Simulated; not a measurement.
# H: a listed cell, distorted in several ways, part 2 of 2

Each case is one self-consistent run.

DFT PBEsol, scalar-relativistic, plane waves, PAW.

## Step 7: A change within a subgroup

What differs from the listed cell: strain xx, yy, zz, yz, xz, xy = +4.8, +0.8, +2.9, +0.8, +0.0, +0.0 %; atoms moved by 0.10 Å root mean square, at most 0.13 Å.

input.yaml

```yaml
crystal:
  lattice:
    - [1.7276943599, -2.7543612423, -0.0216349708]
    - [1.7276943599, 2.7543612423, 0.0216349708]
    - [0.0, 0.0500050475, 6.4942792648]
  atoms:
    - { symbol: H, position: [0.5389787416, 0.4337315234, 0.9862051912] }
    - { symbol: H, position: [0.4337315234, 0.5389787416, 0.0137948088] }
    - { symbol: H, position: [0.4535523161, 0.5737374189, 0.5019210198] }
    - { symbol: H, position: [0.5737374189, 0.4535523161, 0.4980789802] }
basis:
  ecutwfc: 420
kpoints:
  mp_grid: { grid: [8, 8, 4] }
hamiltonian:
  xc: pbesol
scf:
  occupations: { method: gaussian, width: 0.02 }
output:
  forces: true
  stress: true
  eigenvalues: true
```

Command:

```console
dft run input.yaml --threads 1 --pin off --max-ram 1331MiB --backend cpu --events-out ev --progress --plain --runs-dir out
```

What it wrote (excerpt; [...] marks lines left out):

```text
Warning: RAYON_NUM_THREADS=1 ignored (pool sized by the plan → 1); use --threads N
[...]
Pseudopotentials: kind: paw
Pseudopotential: H, paw, valence charge 1, recommended cutoff 420 eV (normal), H.paw
Functional definition: PBEsol
[...]
Crystal: 4 atoms, lattice volume = 61.805 Å³
Basis set: ecut = 420 eV, 1229 PW (Γ), exchange–correlation on 48×48×90 points (8 copies of the dense FFT grid, shifted against one another)
Bands: 6, of which v1, the nominal top of the filled ones, is band 2 counted from 1 (1 counted from 0)
Symmetry: 2 space group operations
Space group: C2 (ITA 5), of the structure as read, at distance tolerance 4.0e-5 Å
k-points: 78 of 256 (time reversal used)
[...]
SCF iter   1: F=—  HF=-61.748875 eV  |F-HF|=—  |Δ(HF+E_count)|=         —  Δρ=2.76e-3  dr2=3.12e-3  ethr=1.77e-3  ⟨swp⟩=3.8  Hψ=3789  notcnv=0
[...]
SCF iter   6: F=-61.747774 eV  HF=-61.747774 eV  |F-HF|=2.33e-12  |Δ(HF+E_count)|=   1.53e-9  Δρ=1.24e-7  dr2=7.92e-12  ethr=2.44e-11  ⟨swp⟩=1.0  Hψ=1326  notcnv=0
[...]
SCF converged after 6 iterations
Free energy (F): -61.747774 eV
[...]
E sigma→0 (E₀):  -61.747774 eV
Fermi energy:    -4.218191 eV
[...]
--- Forces (eV/Å), atoms counted from 1 ---
  atom   1  H     -0.00009596    -7.86400501    -2.49271183
  atom   2  H     -0.00009596     7.86400501     2.49271183
  atom   3  H      0.00009598     4.37214348     0.20180921
  atom   4  H      0.00009598    -4.37214348    -0.20180921
[...]
--- Stress (GPa, compression-positive) ---
        0.054792      -0.000000      -0.000000
       -0.000000      19.381038       4.098332
       -0.000000       4.098332       1.269061
  P = ⅓ Tr σ = 6.9016 GPa (69.016 kbar)
--- Band table (eV; the first three rows and the last of 78) ---
  k-point 0: bands = ["-10.5658", "-9.9993", "0.9258", "3.1451", "7.4367", "8.9114"]
[...]
```

Wall time 2.6 s (1 thread of an Arm CPU, shared host); peak memory 0.3 GiB.

## Step 8: The same system, input altered

Changes to input.yaml since step 7:

```diff
@@ -18,5 +18,7 @@
   occupations: { method: gaussian, width: 0.02 }
+  max_iter: 100
 output:
   forces: true
+  eigenvalues: true
   stress: true
-  eigenvalues: true
+total_charge: -4
```

Command:

```console
dft run input.yaml --threads 1 --pin off --max-ram 1331MiB --backend cpu --events-out ev --progress --plain --runs-dir out
```

What it wrote (excerpt; [...] marks lines left out):

```text
Warning: RAYON_NUM_THREADS=1 ignored (pool sized by the plan → 1); use --threads N
[...]
Pseudopotentials: kind: paw
Pseudopotential: H, paw, valence charge 1, recommended cutoff 420 eV (normal), H.paw
Functional definition: PBEsol
[...]
Crystal: 4 atoms, lattice volume = 61.805 Å³
Basis set: ecut = 420 eV, 1229 PW (Γ), exchange–correlation on 48×48×90 points (8 copies of the dense FFT grid, shifted against one another)
Bands: 8, of which v1, the nominal top of the filled ones, is band 4 counted from 1 (3 counted from 0)
Symmetry: 2 space group operations
Space group: C2 (ITA 5), of the structure as read, at distance tolerance 4.0e-5 Å
k-points: 78 of 256 (time reversal used)
[...]
SCF iter   1: F=—  HF=-94.611486 eV  |F-HF|=—  |Δ(HF+E_count)|=         —  Δρ=3.44e-1  dr2=8.27e1  ethr=1.77e-3  ⟨swp⟩=3.2  Hψ=3178  notcnv=0
[...]
SCF iter   9: F=-61.966696 eV  HF=-61.966696 eV  |F-HF|=1.69e-9  |Δ(HF+E_count)|=   3.88e-8  Δρ=2.39e-6  dr2=3.45e-9  ethr=1.25e-9  ⟨swp⟩=5.5  Hψ=3321  notcnv=0
[...]
SCF converged after 9 iterations
Free energy (F): -61.966696 eV
[...]
E sigma→0 (E₀):  -61.966696 eV
Entropy (-TS):   -0.000000 eV (-0.000 meV/atom)
Fermi energy:    0.371779 eV
[...]
--- Forces (eV/Å), atoms counted from 1 ---
  atom   1  H      0.00393554    -8.42496562    -2.60268147
  atom   2  H      0.00393554     8.42496562     2.60268147
  atom   3  H     -0.00393612     5.31958678     0.24240749
  atom   4  H     -0.00393612    -5.31958678    -0.24240749
[...]
--- Stress (GPa, compression-positive) ---
        4.382513      -0.000000      -0.000000
       -0.000000      25.978780       4.532737
       -0.000000       4.532737       4.311068
  P = ⅓ Tr σ = 11.5575 GPa (115.575 kbar)
--- Band table (eV; the first three rows and the last of 78) ---
  k-point 0: bands = ["-12.1813", "-11.3456", "-2.9039", "-0.3706", "4.2673", "6.5204", "7.3884", "8.7730"]
[...]
```

It took 5 s on 1 thread of an Arm CPU, shared host; peak memory 0.3 GiB.

## Step 9: Checking the result

This run ends as converged. Convergence says nothing about whether the input makes sense.

The suspect setting: total_charge is -4. The typed charge changes the electron count, so this is no longer the system that was meant.

To undo it: delete total_charge (the default then holds).

| run | ending | energy change | pressure (GPa) | gap (eV) | force (eV/Å) | cycles | time |
| --- | --- | --- | --- | --- | --- | --- | --- |
| step 7 | converged | - | 6.9 | 9.71 | 8.25 | 6 | 2.6 s |
| altered | converged | not comparable | 11.6 | 0.00 | 8.82 | 9 | 5 s |

After a change of charge the difference of the totals has no physical meaning; the pressure goes from 6.9 to 11.6 GPa, the Fermi level moves into a band, so no gap parts filled from empty levels (it was 9.71 eV) and the largest force goes from 8.25 to 8.82 eV/Å. A charged periodic cell is neutralised by a uniform background, so its energy and pressure also depend on the cell's size. Cost: 9 SCF cycles against 6, 5 s against 2.6 s.

## Step 10: Forces of step 7

Sizes of the forces (eV/Å): H1 8.25, H2 8.25, H3 4.38, H4 4.38.

## Step 11: A change within the space group

Against the listed cell: strain xx, yy, zz, yz, xz, xy = -1.2, -0.7, +2.1, +0.0, +0.0, +0.0 %; atoms moved by 0.03 Å root mean square, at most 0.03 Å.

input.yaml

```yaml
crystal:
  lattice:
    - [1.6292110666, -2.7136044539, 0.0]
    - [1.6292110666, 2.7136044539, 0.0]
    - [0.0, 0.0, 6.4452844204]
  atoms:
    - { symbol: H, position: [0.5635039438, 0.4364960562, 0.9965648745] }
    - { symbol: H, position: [0.4364960562, 0.5635039438, 0.0034351255] }
    - { symbol: H, position: [0.4364960562, 0.5635039438, 0.4965648745] }
    - { symbol: H, position: [0.5635039438, 0.4364960562, 0.5034351255] }
basis:
  ecutwfc: 420
kpoints:
  mp_grid: { grid: [8, 8, 4] }
hamiltonian:
  xc: pbesol
scf:
  occupations: { method: gaussian, width: 0.02 }
output:
  forces: true
  stress: true
  eigenvalues: true
```

Command:

```console
dft run input.yaml --threads 1 --pin off --max-ram 1331MiB --backend cpu --events-out ev --progress --plain --runs-dir out
```

What it wrote (excerpt; [...] marks lines left out):

```text
Warning: RAYON_NUM_THREADS=1 ignored (pool sized by the plan → 1); use --threads N
[...]
Pseudopotentials: kind: paw
Pseudopotential: H, paw, valence charge 1, recommended cutoff 420 eV (normal), H.paw
Functional definition: PBEsol
[...]
Crystal: 4 atoms, lattice volume = 56.990 Å³
Basis set: ecut = 420 eV, 1121 PW (Γ), exchange–correlation on 48×48×90 points (8 copies of the dense FFT grid, shifted against one another)
Bands: 6, of which v1, the nominal top of the filled ones, is band 2 counted from 1 (1 counted from 0)
Symmetry: 8 space group operations
Space group: Cmcm (ITA 63), of the structure as read, at distance tolerance 3.8e-5 Å
k-points: 63 of 256
[...]
SCF iter   1: F=—  HF=-62.274938 eV  |F-HF|=—  |Δ(HF+E_count)|=         —  Δρ=3.06e-3  dr2=3.65e-3  ethr=1.77e-3  ⟨swp⟩=3.7  Hψ=3040  notcnv=0
[...]
SCF iter   6: F=-62.274376 eV  HF=-62.274376 eV  |F-HF|=1.78e-12  |Δ(HF+E_count)|=  7.51e-10  Δρ=1.08e-7  dr2=4.16e-12  ethr=3.95e-12  ⟨swp⟩=1.0  Hψ=1071  notcnv=0
[...]
SCF converged after 6 iterations
Free energy (F): -62.274376 eV
[...]
E sigma→0 (E₀):  -62.274376 eV
Fermi energy:    -4.154450 eV
[...]
--- Forces (eV/Å), atoms counted from 1 ---
  atom   1  H      0.00000000    -2.81818967    -0.18301246
  atom   2  H     -0.00000000     2.81818967     0.18301246
  atom   3  H      0.00000000     2.81818967    -0.18301246
  atom   4  H     -0.00000000    -2.81818967     0.18301246
[...]
--- Stress (GPa, compression-positive) ---
        0.152800      -0.000000      -0.000000
       -0.000000      10.999419      -0.000000
       -0.000000      -0.000000       0.156368
  P = ⅓ Tr σ = 3.7695 GPa (37.695 kbar)
--- Band table (eV; the first three rows and the last of 63) ---
  k-point 0: bands = ["-10.3711", "-9.7690", "0.9258", "3.8348", "8.4212", "9.2757"]
[...]
```

Run time: 1.3 s. Hardware: 1 thread of an Arm CPU, shared host; peak memory 0.27 GiB.

## Step 12: Variant: mp_grid.grid [6, 6, 3], mp_grid.shift [0.5, 0.5, 0.5], lower_state_search off

Changes to input.yaml since step 11:

```diff
@@ -13,3 +13,3 @@
 kpoints:
-  mp_grid: { grid: [8, 8, 4] }
+  mp_grid: { grid: [6, 6, 3], shift: [0.5, 0.5, 0.5] }
 hamiltonian:
@@ -18,5 +18,6 @@
   occupations: { method: gaussian, width: 0.02 }
+  lower_state_search: "off"
 output:
   forces: true
+  eigenvalues: true
   stress: true
-  eigenvalues: true
```

Command:

```console
dft run input.yaml --threads 1 --pin off --max-ram 1331MiB --backend cpu --events-out ev --progress --plain --runs-dir out
```

What it wrote:

```text
Warning: RAYON_NUM_THREADS=1 ignored (pool sized by the plan → 1); use --threads N
Engine: dft, aarch64-unknown-linux-gnu
Pseudopotentials: kind: paw
Pseudopotential: H, paw, valence charge 1, recommended cutoff 420 eV (normal), H.paw
Functional definition: PBEsol
  exchange = pbesol_x
  correlation = pbesol_c
Crystal: 4 atoms, lattice volume = 56.990 Å³
Basis set: ecut = 420 eV, 1121 PW (Γ), exchange–correlation on 48×48×90 points (8 copies of the dense FFT grid, shifted against one another)
Bands: 6, of which v1, the nominal top of the filled ones, is band 2 counted from 1 (1 counted from 0)
Symmetry: 8 space group operations
Space group: Cmcm (ITA 63), of the structure as read, at distance tolerance 3.8e-5 Å
k-points: 24 of 108
Non-local potential: H, projectors of the file, l = 0: 2, l = 1: 1
PAW form: soft (Blöchl's): semilocal exchange-correlation on the pseudo side does not see the compensation charge
PAW one-centre angular grid: H, 110 points (default); XC on 64 Gauss nodes
Initial density: superposition of atomic densities (neutral atoms: chi_scale 0, normalization atom), corrected by the library's trained network
Initial wavefunctions: pseudopotential atomic-orbital guess
Functional: x = pbesol(κ = 0.804, μ = 0.12345679012345678), c = pbesol(β = 0.046)
SCF iter   1: F=—  HF=-62.274948 eV  |F-HF|=—  |Δ(HF+E_count)|=         —  Δρ=3.06e-3  dr2=3.65e-3  ethr=1.77e-3  ⟨swp⟩=3.5  Hψ=1171  notcnv=0
preconditioner: auto → none  [insulator: Δε(μ)=9.155 eV  Ē_g=13.241 eV  σ=0.020 eV  W_gap=1.00  n_scr=2 (ndim 8)  ℏωp=9.8 eV  f_vac=0.166  D(μ)=0.00/eV (n_scr^D=0)  ε∞_Penn≈1.6]
SCF iter   2: F=—  HF=-62.274083 eV  |F-HF|=—  |Δ(HF+E_count)|=   8.66e-4  Δρ=1.03e-3  dr2=3.87e-4  ethr=9.13e-5  ⟨swp⟩=2.4  Hψ=448  notcnv=0
SCF iter   3: F=—  HF=-62.274356 eV  |F-HF|=—  |Δ(HF+E_count)|=   2.73e-4  Δρ=1.21e-4  dr2=3.07e-6  ethr=9.68e-6  ⟨swp⟩=3.0  Hψ=288  notcnv=0
SCF iter   4: F=—  HF=-62.274386 eV  |F-HF|=—  |Δ(HF+E_count)|=   3.03e-5  Δρ=1.19e-5  dr2=5.26e-8  ethr=7.67e-8  ⟨swp⟩=2.0  Hψ=272  notcnv=0
iter 5 did not close the SCF: its close was put off for the readings that it lacked (scf_convergence_deferred on its scf_iter line)
SCF iter   5: F=-62.274386 eV  HF=-62.274386 eV  |F-HF|=6.63e-10  |Δ(HF+E_count)|=   7.82e-8  Δρ=5.55e-7  dr2=1.91e-10  ethr=1.32e-9  ⟨swp⟩=2.3  Hψ=192  notcnv=0
SCF iter   6: F=-62.274386 eV  HF=-62.274386 eV  |F-HF|=2.25e-12  |Δ(HF+E_count)|=  7.05e-10  Δρ=1.19e-7  dr2=5.17e-12  ethr=4.78e-12  ⟨swp⟩=1.0  Hψ=408  notcnv=0
SCF 1 converged in 6 iterations: F = -62.274386 eV  dr2 = 5.17e-12
SCF converged after 6 iterations
Free energy (F): -62.274386 eV
Harris-Foulkes:  -62.274386 eV  (|F-HF|=2.25e-12)
Internal energy: -62.274386 eV  (E = F + TS)
E sigma→0 (E₀):  -62.274386 eV
Fermi energy:    -4.003600 eV
--- Per-component energies (eV) ---
  E_band       = -37.071920
  E_kinetic    = 55.565110
  E_local      = -102.063491  (includes V_loc(G=0)·N_el)
  E_nonlocal   = 7.214025
  E_hartree    = 25.149720
  E_xc         = -34.825548
  E_vxc        = -45.113639  (∫ρ·V_xc dr)
  E_paw        = -2.353708  (= ΣΔE_a)
  E_vpaw       = -2.967781  (= ΣTr[D̂ρ^β])
  E_aug_tail   = -0.005603  (compensation charges beyond the density's cutoff)
  E_ewald      = -10.954892
  E_smearing   = -0.000000  (= −TS)
  E_closure    = 0.000000  (closes the sum)
  Σ components = -62.274386   (vs F -62.274386, Δ=0.00e0)
--- Forces (eV/Å), atoms counted from 1 ---
  atom   1  H      0.00000000    -2.81827427    -0.18301588
  atom   2  H     -0.00000000     2.81827427     0.18301588
  atom   3  H      0.00000000     2.81827427    -0.18301588
  atom   4  H     -0.00000000    -2.81827427     0.18301588
  max |Σ_I F_I| component: 2.78e-17 eV/Å
--- Stress (GPa, compression-positive) ---
        0.149880      -0.000000      -0.000000
       -0.000000      10.999193      -0.000000
       -0.000000      -0.000000       0.150995
  P = ⅓ Tr σ = 3.7667 GPa (37.667 kbar)
--- Band table (eV; the first three rows and the last of 24) ---
  k-point 0: bands = ["-10.1602", "-9.6628", "1.4694", "3.4499", "7.4021", "8.2802"]
  k-point 1: bands = ["-9.9238", "-9.9238", "2.5124", "2.5124", "7.5465", "7.5465"]
  k-point 2: bands = ["-9.6696", "-9.2423", "2.5578", "2.6659", "5.1162", "6.4072"]
  k-point 23: bands = ["-8.9167", "-8.9167", "1.2067", "1.2067", "6.1334", "6.1334"]
```

Run time: 0.62 s. Hardware: 1 thread of an Arm CPU, shared host; peak memory 0.24 GiB.

| run | ending | energy change | pressure (GPa) | gap (eV) | force (eV/Å) | cycles | time |
| --- | --- | --- | --- | --- | --- | --- | --- |
| step 11 | converged | 0 | 3.8 | 8.88 | 2.82 | 6 | 1.3 s |
| variant | converged | 0.0 meV/atom | 3.8 | 9.24 | 2.82 | 6 | 0.62 s |

Changing the k-point mesh and search for lower states moves the energy by 0.0 meV/atom, and the gap on the mesh goes from 8.88 to 9.24 eV. A gap read on a mesh depends on which points the mesh holds, and a coarse mesh shifts the density too. Cost: 0.62 s against 1.3 s.

## Step 13: All points side by side

This closing draws on all 2 parts.

```
step                             case  energy (meV/atom)  pressure (GPa)  largest force (eV/Å)  gap on the mesh (eV)
   2  a change within the space group               +0.0            -5.8                  3.46                  5.98
   4       a change within a subgroup             -110.8             5.0                  4.87                  8.84
   5       a change within a subgroup             -146.2             3.0                  3.30                  8.60
   7       a change within a subgroup               -4.4             6.9                  8.25                  9.71
  11  a change within the space group             -136.1             3.8                  2.82                  8.88
```

Energies are counted from step 2, with the smearing taken to zero. 

**Reading.** Among the distorted cells of the listed formula and level the largest force, 8.25 eV/Å, comes in step 7, shared by 2 atoms. Among the distorted cells of the listed formula and level the gap runs from 5.98 eV to 9.71 eV.

The gaps are Kohn-Sham values of a semilocal functional, not quasiparticle or optical gaps. Such gaps usually fall short of the measured ones.
